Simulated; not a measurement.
# Sb: stress in a strained cell

Aim: deform Sb (equal xy, yz and zx engineering shear strains of -2 %) and compute stress, forces and field gradients with LAPW, PAW and all-electron datasets made for the crystal.

Program: an electronic-structure code. Level of theory: DFT PBE, scalar-relativistic. These are calculated values, not measurements.

### Step 1. Starting point

Symmetry: P6_3/mmc, No. 194, hexagonal system. The conventional cell has a = 3.369 Å, b = 3.369 Å, c = 5.330 Å, α = 90.00°, β = 90.00°, γ = 120.00°. Sb (site symmetry -6m2) has 12 Sb at 3.30 to 3.37 Å as nearest neighbours.

Coordinates:

```cif
data_structure
_symmetry_space_group_name_H-M 'P6_3/mmc'
_symmetry_Int_Tables_number 194
_cell_length_a 3.3690
_cell_length_b 3.3690
_cell_length_c 5.3300
_cell_angle_alpha 90.000
_cell_angle_beta 90.000
_cell_angle_gamma 120.000
_cell_volume 52.39
loop_
_atom_site_label
_atom_site_type_symbol
_atom_site_symmetry_multiplicity
_atom_site_Wyckoff_symbol
_atom_site_fract_x
_atom_site_fract_y
_atom_site_fract_z
_atom_site_occupancy
Sb1 Sb 2 c 0.33333 0.66667 0.25000 1
```

The file gives the conventional cell by its symmetry; the runs use the cell typed in the input.

Atoms are numbered in the order of the input: Sb1, Sb2.

### Step 2. The deformed structure

Space group P6_3/mmc before, P-1 after.

### Step 3. All-electron LAPW

input.yaml reads:

```yaml
crystal:
  lattice:
    - [3.3690001795, -0.0336900018, -0.0336900018]
    - [-1.7136764872, 2.9344847417, -0.0123313965]
    - [-0.0533, -0.0533, 5.33]
  atoms:
    - { symbol: Sb, position: [0.3333333333, 0.6666666667, 0.25] }
    - { symbol: Sb, position: [0.6666666667, 0.3333333333, 0.75] }
kpoints:
  mp_grid: { grid: [12, 12, 7] }
  band_path:
    path:
      - [0.0, 0.0, 0.0]
      - [0.0, 0.0, 0.5]
      - [-0.5, 0.5, 0.0]
      - [0.0, 0.0, 0.0]
      - [0.0, -0.5, 0.0]
      - [-0.5, 0.0, 0.5]
      - [0.0, 0.0, 0.0]
      - [-0.5, 0.0, 0.0]
      - [0.0, -0.5, 0.5]
    npoints: 5
scf:
  occupations: { method: fermi_dirac, width: 0.05 }
hamiltonian:
  xc: pbe
  pseudopotentials: { kind: all_electron, lapw: { basis_error: 0.0005 } }
output:
  forces: true
  stress: true
  eigenvalues: true
```

The run is started by

```
dft run input.yaml --threads 1 --pin off --max-ram 3072MiB --backend cpu --events-out ev --progress --plain --runs-dir out
```

The program printed:

```text
LAPW: plane waves up to 6.983 Å⁻¹, error target 5.0e-4 eV per atom; small_component_spin mean_spin; Sb in spheres of 1.623 Å, 23 of its electrons in bands, Dirac shells []
Engine: dft
Pseudopotentials: kind: all_electron
Pseudopotential: Sb, LAPW, valence charge 23, Koelling and Harmon's equation, gaussian nucleus
Functional definition: PBE
  parameter kappa = 0.804
  parameter beta = 0.06672455060314922
  exchange = pbe_x(kappa = kappa, mu = beta*pi^2/3)
  correlation = pbe_c(beta = beta)
Crystal: 2 atoms, lattice volume = 52.376 Å³
Basis set: ecut = 185.79680199386547 eV, 303 PW (Γ), FFT grids on a1+a2, −a1, a3, exchange–correlation at level 2
Bands: 28, of which v1, the nominal top of the filled ones, is band 23 counted from 1 (22 counted from 0)
Symmetry: 2 space group operations
Space group: P-1 (ITA 2), of the structure as read, at distance tolerance 3.7e-5 Å
k-points: 506 of 1008
Non-local potential: Sb, projectors of the file, none
Initial density: superposition of atomic densities (chi_scale 0.1, normalization cell)
Initial wavefunctions: plane waves of lowest kinetic energy (no species holds an atomic orbital)
Functional: x = pbe(κ = 0.804, μ = 0.2195149727645171), c = pbe(β = 0.06672455060314922)
iter 1 solved again at ethr=1.65e-5 eV; its pass at ethr=1.00e-1 eV (dr2=7.58e-3 eV) is discarded
SCF iter   1: F=—  HF=-352735.817378 eV  |F-HF|=—  |Δ(HF+E_count)|=         —  Δρ=4.84e-3  dr2=7.65e-3  ethr=1.65e-5  ⟨swp⟩=3.6  Hψ=100373  notcnv=0
preconditioner: auto → Kerker (q_TF=auto, 2.670 Å⁻¹)  [metal: Δε(μ)=0.008 eV  Ē_g=9.544 eV  σ=0.050 eV  W_gap=0.04  n_scr=22 (ndim 8)  ℏωp=16.2 eV  f_vac=0.000  D(μ)=1.29/eV (n_scr^D=2)]
SCF iter   2: F=—  HF=-352735.804500 eV  |F-HF|=—  |Δ(HF+E_count)|=   1.29e-2  Δρ=2.90e-3  dr2=3.30e-3  ethr=1.65e-5  ⟨swp⟩=2.0  Hψ=42174  notcnv=0
SCF iter   3: F=—  HF=-352735.803830 eV  |F-HF|=—  |Δ(HF+E_count)|=   6.70e-4  Δρ=1.38e-3  dr2=9.83e-4  ethr=7.18e-6  ⟨swp⟩=2.0  Hψ=42178  notcnv=0
SCF iter   4: F=—  HF=-352735.803918 eV  |F-HF|=—  |Δ(HF+E_count)|=   8.80e-5  Δρ=6.97e-4  dr2=3.02e-4  ethr=2.14e-6  ⟨swp⟩=2.0  Hψ=42184  notcnv=0
iter 5 solved again at ethr=2.09e-8 eV; its pass at ethr=6.57e-7 eV (dr2=9.61e-6 eV) is discarded
SCF iter   5: F=—  HF=-352735.804026 eV  |F-HF|=—  |Δ(HF+E_count)|=   1.08e-4  Δρ=1.26e-4  dr2=9.55e-6  ethr=2.09e-8  ⟨swp⟩=2.0  Hψ=71259  notcnv=0
SCF iter   6: F=—  HF=-352735.804027 eV  |F-HF|=—  |Δ(HF+E_count)|=   1.06e-6  Δρ=3.91e-5  dr2=6.58e-7  ethr=2.08e-8  ⟨swp⟩=2.0  Hψ=42174  notcnv=0
SCF iter   7: F=-352735.804028 eV  HF=-352735.804028 eV  |F-HF|=1.05e-8  |Δ(HF+E_count)|=   3.03e-7  Δρ=8.72e-6  dr2=4.80e-8  ethr=1.43e-9  ⟨swp⟩=2.9  Hψ=43106  notcnv=0
SCF 1 converged in 7 iterations: F = -352735.804028 eV  dr2 = 4.80e-8
NSCF: frozen V_eff on 41 k-points
SCF converged after 7 iterations
Free energy (F): -352735.804028 eV
Harris-Foulkes:  -352735.804028 eV  (|F-HF|=1.05e-8)
Internal energy: -352735.793622 eV  (E = F + TS)
E sigma→0 (E₀):  -352735.798825 eV
Entropy (-TS):   -0.010406 eV (-5.203 meV/atom)
Fermi energy:    15.203538 eV
--- Per-component energies (eV) ---
  E_band       = -1690.352383
  E_kinetic    = 371744.634342
  E_xc         = -9287.841667
  E_electrostatic = -715192.586297  (all electrons and nuclei)
  E_smearing   = -0.010406  (= −TS)
  E_closure    = 0.000000  (closes the sum)
  E_atoms      = -352728.128962  (free atoms, spherical and without spin; not in F)
  Σ components = -352735.804028   (vs F -352735.804028, Δ=0.00e0)
  Basis errors (estimates in eV, not in F): energy 1.1e-4 per atom: plane waves 1.1e-4 (5.8e-5 summed), levels above the bands 2.0e-61, relativity 1.1e-8, radial functions 2.3e-6, core shells 8.8e-11; eigenvalues (radial functions only) 2.1e-6; not estimated: angular momenta, meshes, grids; target (lapw.basis_error) 5.0e-4; muffin-tin radii Sb 1.623 Å
--- Forces (eV/Å), atoms counted from 1 ---
  atom   1  Sb     0.03117728    -0.00138038    -0.00148240
  atom   2  Sb    -0.03117728     0.00138038     0.00148240
  max |Σ_I F_I| component: 0.00e0 eV/Å
--- Stress (GPa, compression-positive) ---
        3.310560      -0.267780       0.093227
       -0.267780       3.431909       0.116072
        0.093227       0.116072       2.407097
  P = ⅓ Tr σ = 3.0499 GPa (30.499 kbar)
--- Band table (eV; the first three rows and the last of 506) ---
  k-point 0: bands = ["-129.3601", "-129.3600", "-82.3363", "-82.3344", "-82.3281", "-82.3277", "-82.3255", "-82.3251", "-14.1727", "-14.1670", "-14.1581", "-14.1538", "-14.1527", "-14.1517", "-14.1495", "-14.1450", "-14.0902", "-14.0897", "2.0209", "6.2664", "9.2343", "18.3871", "18.6371", "20.1730", "20.4372", "21.2547", "22.7423", "24.1062"]
  k-point 1: bands = ["-129.3601", "-129.3600", "-82.3362", "-82.3345", "-82.3281", "-82.3278", "-82.3255", "-82.3251", "-14.1727", "-14.1677", "-14.1636", "-14.1583", "-14.1545", "-14.1470", "-14.1431", "-14.1403", "-14.0916", "-14.0912", "2.1302", "5.6828", "10.0352", "18.4695", "18.7188", "20.0980", "20.2070", "20.3813", "22.8204", "24.2601"]
  k-point 2: bands = ["-129.3601", "-129.3600", "-82.3360", "-82.3347", "-82.3280", "-82.3278", "-82.3254", "-82.3252", "-14.1723", "-14.1698", "-14.1661", "-14.1618", "-14.1585", "-14.1514", "-14.1297", "-14.1280", "-14.0960", "-14.0959", "2.4576", "4.6785", "11.6869", "18.1366", "18.7076", "18.9538", "19.8703", "20.1221", "23.0576", "24.5726"]
  k-point 505: bands = ["-129.3600", "-129.3600", "-82.3355", "-82.3352", "-82.3283", "-82.3282", "-82.3262", "-82.3261", "-14.1937", "-14.1901", "-14.1641", "-14.1606", "-14.1409", "-14.1215", "-14.0916", "-14.0828", "-14.0815", "-14.0798", "6.2550", "6.6864", "9.5047", "9.9531", "16.5198", "16.6208", "17.2282", "17.5773", "20.7943", "21.1211"]
```

Wall time 51 s (1 thread of Intel Xeon 6975P-C (Granite Rapids), shared host); peak memory 1.2 GiB.

This run gives: pressure 3.05 GPa; no gap; largest force 0.031 eV/Å.

### Step 4. Frozen-core PAW

input.yaml reads:

```yaml
crystal:
  lattice:
    - [3.3690001795, -0.0336900018, -0.0336900018]
    - [-1.7136764872, 2.9344847417, -0.0123313965]
    - [-0.0533, -0.0533, 5.33]
  atoms:
    - { symbol: Sb, position: [0.3333333333, 0.6666666667, 0.25] }
    - { symbol: Sb, position: [0.6666666667, 0.3333333333, 0.75] }
kpoints:
  mp_grid: { grid: [12, 12, 7] }
scf:
  occupations: { method: fermi_dirac, width: 0.05 }
hamiltonian:
  xc: pbe
  pseudopotentials: { kind: paw }
output:
  forces: true
  stress: true
  eigenvalues: true
  efg: { contact_densities: true }
```

The run is started by

```
dft run input.yaml --threads 1 --pin off --max-ram 3072MiB --backend cpu --events-out ev --progress --plain --runs-dir out
```

The program printed:

```text
Sb: output.efg is read without spin–orbit coupling, which moves field gradients at and beside such atoms by some per cent and up to a factor of two; PAW files take it under magnetization.noncollinear and magnetization.spin_orbit
[... 1 set-up line as earlier in the session ...]
Pseudopotentials: kind: paw
Pseudopotential: Sb, paw, valence charge 15, recommended cutoff 420 eV (normal)
[... 5 set-up lines as earlier in the session ...]
Crystal: 2 atoms, lattice volume = 52.376 Å³
Basis set: ecut = 420 eV, 1051 PW (Γ), exchange–correlation on 48×48×72 points (8 copies of the dense FFT grid, shifted against one another)
Bands: 19, of which v1, the nominal top of the filled ones, is band 15 counted from 1 (14 counted from 0)
[... 2 set-up lines as earlier in the session ...]
k-points: 506 of 1008
Non-local potential: Sb, projectors of the file, l = 0: 2, l = 1: 2, l = 2: 2, l = 3: 2
PAW form: soft (Blöchl's): semilocal exchange-correlation on the pseudo side does not see the compensation charge
PAW one-centre angular grid: Sb, 590 points (default); XC on 64 Gauss nodes
Initial density: superposition of atomic densities (neutral atoms: chi_scale 0, normalization atom), corrected by the library's trained network
Initial wavefunctions: pseudopotential atomic-orbital guess
[... 1 set-up line as earlier in the session ...]
SCF iter   1: F=—  HF=-12968.399685 eV  |F-HF|=—  |Δ(HF+E_count)|=         —  Δρ=1.51e-3  dr2=7.86e-4  ethr=1.77e-3  ⟨swp⟩=5.8  Hψ=47218  notcnv=0
preconditioner: auto → Kerker (q_TF=auto, 2.486 Å⁻¹)  [metal: Δε(μ)=0.005 eV  Ē_g=8.643 eV  σ=0.050 eV  W_gap=0.02  n_scr=20 (ndim 8)  ℏωp=16.2 eV  f_vac=0.000  D(μ)=1.27/eV (n_scr^D=2)]
SCF iter   2: F=—  HF=-12968.398632 eV  |F-HF|=—  |Δ(HF+E_count)|=   1.05e-3  Δρ=9.74e-4  dr2=3.43e-4  ethr=2.62e-6  ⟨swp⟩=2.0  Hψ=20972  notcnv=0
SCF iter   3: F=—  HF=-12968.398765 eV  |F-HF|=—  |Δ(HF+E_count)|=   1.33e-4  Δρ=4.73e-4  dr2=9.15e-5  ethr=1.14e-6  ⟨swp⟩=2.0  Hψ=12624  notcnv=0
SCF iter   4: F=—  HF=-12968.398805 eV  |F-HF|=—  |Δ(HF+E_count)|=   3.95e-5  Δρ=1.42e-4  dr2=5.53e-6  ethr=3.05e-7  ⟨swp⟩=2.0  Hψ=12107  notcnv=0
SCF iter   5: F=—  HF=-12968.398803 eV  |F-HF|=—  |Δ(HF+E_count)|=   1.78e-6  Δρ=3.46e-5  dr2=4.12e-7  ethr=1.84e-8  ⟨swp⟩=2.0  Hψ=17143  notcnv=0
SCF iter   6: F=-12968.398803 eV  HF=-12968.398803 eV  |F-HF|=3.23e-9  |Δ(HF+E_count)|=   9.94e-8  Δρ=3.56e-6  dr2=9.72e-9  ethr=3.33e-10  ⟨swp⟩=6.1  Hψ=43934  notcnv=0
SCF 1 converged in 6 iterations: F = -12968.398803 eV  dr2 = 9.72e-9
SCF converged after 6 iterations
Free energy (F): -12968.398803 eV
Harris-Foulkes:  -12968.398803 eV  (|F-HF|=3.23e-9)
Internal energy: -12968.388404 eV  (E = F + TS)
E sigma→0 (E₀):  -12968.393604 eV
Entropy (-TS):   -0.010398 eV (-5.199 meV/atom)
Fermi energy:    12.166580 eV
--- Per-component energies (eV) ---
  E_band       = -275.955594
  E_kinetic    = 414.111815
  E_local      = -2823.209911  (includes V_loc(G=0)·N_el)
  E_nonlocal   = 723.035063
  E_hartree    = 1294.530769
  E_xc         = -277.596896
  E_vxc        = -193.403218  (∫ρ·V_xc dr)
  E_paw        = -9148.879474  (= ΣΔE_a)
  E_vpaw       = -985.545938  (= ΣTr[D̂ρ^β])
  E_aug_tail   = -0.000003  (compensation charges beyond the density's cutoff)
  E_ewald      = -3150.379767
  E_smearing   = -0.010398  (= −TS)
  E_closure    = -0.000000  (closes the sum)
  Σ components = -12968.398803   (vs F -12968.398803, Δ=0.00e0)
--- Forces (eV/Å), atoms counted from 1 ---
  atom   1  Sb     0.03114228    -0.00137502    -0.00149461
  atom   2  Sb    -0.03114228     0.00137502     0.00149461
  max |Σ_I F_I| component: 0.00e0 eV/Å
--- Stress (GPa, compression-positive) ---
        3.305897      -0.266946       0.093105
       -0.266946       3.426129       0.115941
        0.093105       0.115941       2.405175
  P = ⅓ Tr σ = 3.0457 GPa (30.457 kbar)
--- PAW observables at the nuclei: V_zz in 10²¹ V/m², potentials from the cell's mean, atoms counted from 1 ---
  atom   1  Sb V_zz =    +2.431976   η = 0.6028   by run symmetry: allowed
            electrostatic potential = -8412.218930 V   contact ρ = 1350148.919480 e/Å³
  atom   2  Sb V_zz =    +2.431976   η = 0.6028   by run symmetry: allowed
            electrostatic potential = -8412.218930 V   contact ρ = 1350148.919480 e/Å³
--- Band table (eV; the first three rows and the last of 506) ---
  k-point 0: bands = ["-17.2048", "-17.1990", "-17.1891", "-17.1854", "-17.1844", "-17.1830", "-17.1805", "-17.1760", "-17.1220", "-17.1213", "-1.0180", "3.2288", "6.1983", "15.3515", "15.6014", "17.1377", "17.4019", "18.2202", "19.6948"]
  k-point 1: bands = ["-17.2048", "-17.1996", "-17.1950", "-17.1899", "-17.1856", "-17.1780", "-17.1745", "-17.1717", "-17.1234", "-17.1228", "-0.9086", "2.6455", "6.9987", "15.4339", "15.6832", "17.0628", "17.1706", "17.3458", "19.7732"]
  k-point 2: bands = ["-17.2043", "-17.2013", "-17.1978", "-17.1933", "-17.1896", "-17.1825", "-17.1611", "-17.1595", "-17.1278", "-17.1274", "-0.5809", "1.6412", "8.6497", "15.0985", "15.6722", "15.9183", "16.8352", "17.0870", "20.0111"]
  k-point 505: bands = ["-17.2255", "-17.2219", "-17.1953", "-17.1920", "-17.1727", "-17.1533", "-17.1232", "-17.1141", "-17.1126", "-17.1110", "3.2175", "3.6487", "6.4688", "6.9171", "13.4835", "13.5830", "14.1920", "14.5407", "17.7537"]
```

Wall time 11 s (1 thread of Intel Xeon 6975P-C (Granite Rapids), shared host); peak memory 0.72 GiB.

In short: pressure 3.05 GPa; no gap; largest force 0.031 eV/Å; Vzz Sb1 2.43 (η = 0.60) (10²¹ V/m²).

(Continued in part 2 of 2.)
